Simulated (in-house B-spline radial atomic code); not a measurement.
# Cm³²⁺: ionisation energy by several methods

Wanted: one ionisation energy, Cm³²⁺ to configuration [Kr] 4d10 4f14 5s2 5p1, up the ladder of functionals.

The numbers are computed with in-house B-spline radial atomic code version 1 (non-relativistic, several functionals, spin-polarised, exact exchange averaged over the configuration; spherical all-electron atom at the radial basis limit), except any that are marked as measured or tabulated.

### Step 1. What is computed

- element: curium (Z = 96)
- charge: +32
- electrons: 64
- configuration: [Kr] 4d10 4f14 5s2 5p2
- nucleus: point

The outer shells:

[Kr] 4d10 4f14 5s2 5p2
```
[Kr] core
4d [↑↓][↑↓][↑↓][↑↓][↑↓]
4f [↑↓][↑↓][↑↓][↑↓][↑↓][↑↓][↑↓]
5s [↑↓]
5p [↑ ][↑ ][  ]
```

Where spins are not typed, each open shell is filled with up spins first.

### Step 2. LC-ωPBE

Input settings:

```ini
Z = 96
electrons = 64.0
configuration = [Kr] 4d10 4f14 5s2 5p2
hamiltonian = nr
method = lc_wpbe
spin_polarised = True
exact_exchange = averaged over the configuration
```

Started as:

```console
> python run_scf.py task.json out
```

The settings of every run stand in task.json; they run in order.

The program writes no log. Results of the run, from its result record (rounded, main fields):

```text
{
  "status": "converged",
  "scf [iteration, energy, orbital gradient]": [
    [1, -27675.9187533, 7.47],
    [2, -27884.8777009, 3.69],
    [3, -27935.232987, 1.13],
    [4, -27940.062956, 0.315],
    [5, -27940.3633025, 0.143],
    [6, -27940.458518, 0.00408],
    [7, -27940.4585704, 0.000115],
    [8, -27940.4585704, 5.45e-06],
    [9, -27940.4585705, 7.23e-08]
  ],
  "energy [hartree]": {"total": -27940.4585705, "kinetic": 27936.3406504, "nuclear": -63981.9567521, "coulomb": 8533.34829107, "exact_exchange": -14.1658433955, "xc": -414.024916416},
  "orbitals [hartree, bohr; first row names the columns]": [
    ["name", "occ", "eps", "<r>", "<r^2>", "<1/r>", "r_max", "density_at_nucleus", "spin_orbit_zeta"],
    ["1s up", 1.0, -4068.5779, 0.015746, 0.00033118, 95.444, 0.010457, 278480.0, "-"],
    ["1s down", 1.0, -4068.5534, 0.015746, 0.00033117, 95.445, 0.010457, 278480.0, "-"],
    ["2s up", 1.0, -740.65322, 0.065777, 0.0050659, 22.681, 0.0565, 31408.0, "-"],
    ["2s down", 1.0, -740.64148, 0.065776, 0.0050659, 22.681, 0.0565, 31408.0, "-"],
    ["2p up", 3.0, -718.79168, 0.055438, 0.0037151, 22.727, 0.043705, "-", 80.348],
    ["2p down", 3.0, -718.7707, 0.055438, 0.0037151, 22.726, 0.043707, "-", 80.346],
    ["3s up", 1.0, -214.52897, 0.16299, 0.030237, 8.9802, 0.15215, 7350.2, "-"],
    ["3s down", 1.0, -214.51466, 0.16299, 0.030236, 8.9801, 0.15216, 7349.7, "-"],
    ["3p up", 3.0, -203.76192, 0.15437, 0.027512, 8.9472, 0.1424, "-", 18.374],
    ["3p down", 3.0, -203.74354, 0.15437, 0.027511, 8.947, 0.14241, "-", 18.372],
    ["3d up", 5.0, -183.70838, 0.13345, 0.020705, 8.9033, 0.11075, "-", 3.094],
    ["3d down", 5.0, -183.69035, 0.13345, 0.020704, 8.9032, 0.11076, "-", 3.094],
    ["4s up", 1.0, -79.462423, 0.34185, 0.1312, 4.1463, 0.32838, 2051.0, "-"],
    ["4s down", 1.0, -79.42717, 0.34172, 0.13108, 4.1474, 0.32839, 2051.7, "-"],
    ["4p up", 3.0, -74.39435, 0.3399, 0.13058, 4.0767, 0.32438, "-", 4.9613],
    ["4p down", 3.0, -74.356964, 0.33976, 0.13045, 4.0779, 0.3244, "-", 4.9636],
    ["4d up", 5.0, -64.9515, 0.3329, 0.12682, 3.9427, 0.31055, "-", 0.77191],
    ["4d down", 5.0, -64.913288, 0.33269, 0.12664, 3.9446, 0.31057, "-", 0.77267],
    ["4f up", 7.0, -51.858594, 0.31291, 0.11282, 3.7415, 0.25963, "-", 0.16896],
    ["4f down", 7.0, -51.822616, 0.3126, 0.11255, 3.7441, 0.25956, "-", 0.16922],
    ["5s up", 1.0, -39.79868, 0.63621, 0.44988, 2.1766, 0.63426, 690.23, "-"],
    ["5s down", 1.0, -39.596025, 0.63576, 0.4494, 2.1796, 0.63323, 692.62, "-"],
    ["5p up", 2.0, -37.543489, 0.64686, 0.46656, 2.1217, 0.64377, "-", 1.6439]
  ],
  "sum_r [bohr^k]": {"-1": 666.4787, "1": 16.07716, "2": 6.188388},
  "density_at_nucleus [bohr^-3]": 639964.3,
  "spin_density_at_nucleus [bohr^-3]": -4.26472,
  "mass_velocity [hartree]": -7333.671,
  "darwin [hartree]": 5138.987,
  "ionisation_energy [hartree]": 37.957473
}
```

It took 1.3 s on 1 thread, shared host.

The run also solves the next ion with the same method; the record keeps the difference, ionisation_energy.

### Step 3. B97-1

Changes to the settings of step 2:

```diff
@@ -4,3 +4,3 @@
 hamiltonian = nr
-method = lc_wpbe
+method = b97_1
 spin_polarised = True
```

Result record:

```text
{
  "status": "converged",
  "scf [iteration, energy, orbital gradient]": [
    [1, -27676.5557734, 7.52],
    [2, -27887.0452807, 3.71],
    [3, -27936.3025621, 1.16],
    [4, -27941.1448428, 0.334],
    [5, -27941.4595083, 0.143],
    [6, -27941.5548045, 0.00382],
    [7, -27941.5548505, 0.00013],
    [8, -27941.5548506, 6.36e-06],
    [9, -27941.5548506, 8.99e-08]
  ],
  "energy [hartree]": {"total": -27941.5548506, "kinetic": 27936.9283565, "nuclear": -63983.3732716, "coulomb": 8534.27357741, "exact_exchange": -89.3985807399, "xc": -339.984932127},
  "orbitals [hartree, bohr; first row names the columns]": [
    ["name", "occ", "eps", "<r>"],
    ["1s up", 1.0, -4073.7292, 0.015747],
    ["1s down", 1.0, -4073.6984, 0.015747],
    ["2s up", 1.0, -742.85773, 0.065774],
    ["2s down", 1.0, -742.8409, 0.065774],
    ["2p up", 3.0, -720.78724, 0.055445],
    ["2p down", 3.0, -720.75888, 0.055446],
    ["3s up", 1.0, -215.54016, 0.16297],
    ["3s down", 1.0, -215.51763, 0.16296],
    ["3p up", 3.0, -204.66481, 0.15437],
    ["3p down", 3.0, -204.63507, 0.15438],
    ["3d up", 5.0, -184.46022, 0.13349],
    ["3d down", 5.0, -184.43835, 0.13349],
    ["4s up", 1.0, -79.85632, 0.34164],
    ["4s down", 1.0, -79.815851, 0.34151],
    ["4p up", 3.0, -74.726106, 0.33981],
    ["4p down", 3.0, -74.677723, 0.33967],
    ["4d up", 5.0, -65.184494, 0.3328],
    ["4d down", 5.0, -65.145986, 0.33258],
    ["4f up", 7.0, -51.967543, 0.31279],
    ["4f down", 7.0, -51.933639, 0.31246],
    ["5s up", 1.0, -39.753818, 0.6363],
    ["5s down", 1.0, -39.452746, 0.63712],
    ["5p up", 2.0, -37.462463, 0.64692]
  ],
  "sum_r [bohr^k]": {"-1": 666.4935, "1": 16.07526, "2": 6.187117},
  "ionisation_energy [hartree]": 37.9491933
}
```

Wall time 0.79 s (1 thread, shared host).

### Step 4. CAM-B3LYP

Changes to the settings of step 3:

```diff
@@ -4,3 +4,3 @@
 hamiltonian = nr
-method = b97_1
+method = camb3lyp
 spin_polarised = True
```

Result record:

```text
{
  "status": "converged",
  "scf [iteration, energy, orbital gradient]": [
    [1, -27677.8033822, 7.48],
    [2, -27888.939612, 3.62],
    [3, -27937.4686608, 1.12],
    [4, -27942.2407271, 0.312],
    [5, -27942.5542823, 0.142],
    [6, -27942.6477288, 0.00405],
    [7, -27942.6477788, 0.000107],
    [8, -27942.6477788, 5.46e-06],
    [9, -27942.6477788, 7.52e-08]
  ],
  "energy [hartree]": {"total": -27942.6477788, "kinetic": 27938.9331717, "nuclear": -63985.1025678, "coulomb": 8533.92920224, "exact_exchange": -86.2667512472, "xc": -344.140833694},
  "orbitals [hartree, bohr; first row names the columns]": [
    ["name", "occ", "eps", "<r>"],
    ["1s up", 1.0, -4073.7038, 0.015746],
    ["1s down", 1.0, -4073.673, 0.015746],
    ["2s up", 1.0, -742.75058, 0.065772],
    ["2s down", 1.0, -742.73477, 0.065771],
    ["2p up", 3.0, -720.73658, 0.055439],
    ["2p down", 3.0, -720.70978, 0.05544],
    ["3s up", 1.0, -215.50408, 0.16296],
    ["3s down", 1.0, -215.4836, 0.16295],
    ["3p up", 3.0, -204.6486, 0.15435],
    ["3p down", 3.0, -204.62099, 0.15436],
    ["3d up", 5.0, -184.44958, 0.13347],
    ["3d down", 5.0, -184.42869, 0.13347],
    ["4s up", 1.0, -79.888087, 0.34163],
    ["4s down", 1.0, -79.84342, 0.34151],
    ["4p up", 3.0, -74.764201, 0.33979],
    ["4p down", 3.0, -74.712383, 0.33967],
    ["4d up", 5.0, -65.224484, 0.33283],
    ["4d down", 5.0, -65.182161, 0.33262],
    ["4f up", 7.0, -52.011254, 0.31286],
    ["4f down", 7.0, -51.974942, 0.31255],
    ["5s up", 1.0, -39.835245, 0.63659],
    ["5s down", 1.0, -39.543775, 0.63653],
    ["5p up", 2.0, -37.547116, 0.6473]
  ],
  "sum_r [bohr^k]": {"-1": 666.5115, "1": 16.07682, "2": 6.188957},
  "ionisation_energy [hartree]": 37.9715993
}
```

Wall time 1.5 s (1 thread, shared host).

### Step 5. The ladder

| method | rung | total energy (hartree) | ΔSCF (eV) | −ε highest (eV) | ΔSCF less tabulated (eV) |
| --- | --- | --- | --- | --- | --- |
| B97-1 | global hybrid | -27941.5549 | 1032.65 | 1019.41 (5p up) | -107.35 |
| LC-ωPBE | range-separated hybrid | -27940.4586 | 1032.88 | 1021.61 (5p up) | -107.12 |
| CAM-B3LYP | range-separated hybrid | -27942.6478 | 1033.26 | 1021.71 (5p up) | -106.74 |

Tables give 1140 ± 60 eV (tabulated theoretical; NIST Atomic Spectra Database) for the ionisation energy. CAM-B3LYP misses by -106.74 eV, the least, and B97-1 by -107.35 eV (9.4 %), the most. All methods miss on the same side by much the same amount, which points to something that they share. These runs lack relativity altogether, which can outweigh the gaps between the methods, so the nearest may be so by luck. These runs leave out relativity, which matters at this nuclear charge. Open shells are averaged (over orientations, and over spins where the run is restricted), while tables refer to the lowest levels.

Cost against accuracy (CPU time on one thread of a shared host; * marks runs that also wrote radial tables):

| method | CPU time | miss (eV) |
| --- | --- | --- |
| B97-1 | 0.79 s | -107.35 |
| LC-ωPBE | 1.3 s | -107.12 |
| CAM-B3LYP | 1.5 s | -106.74 |
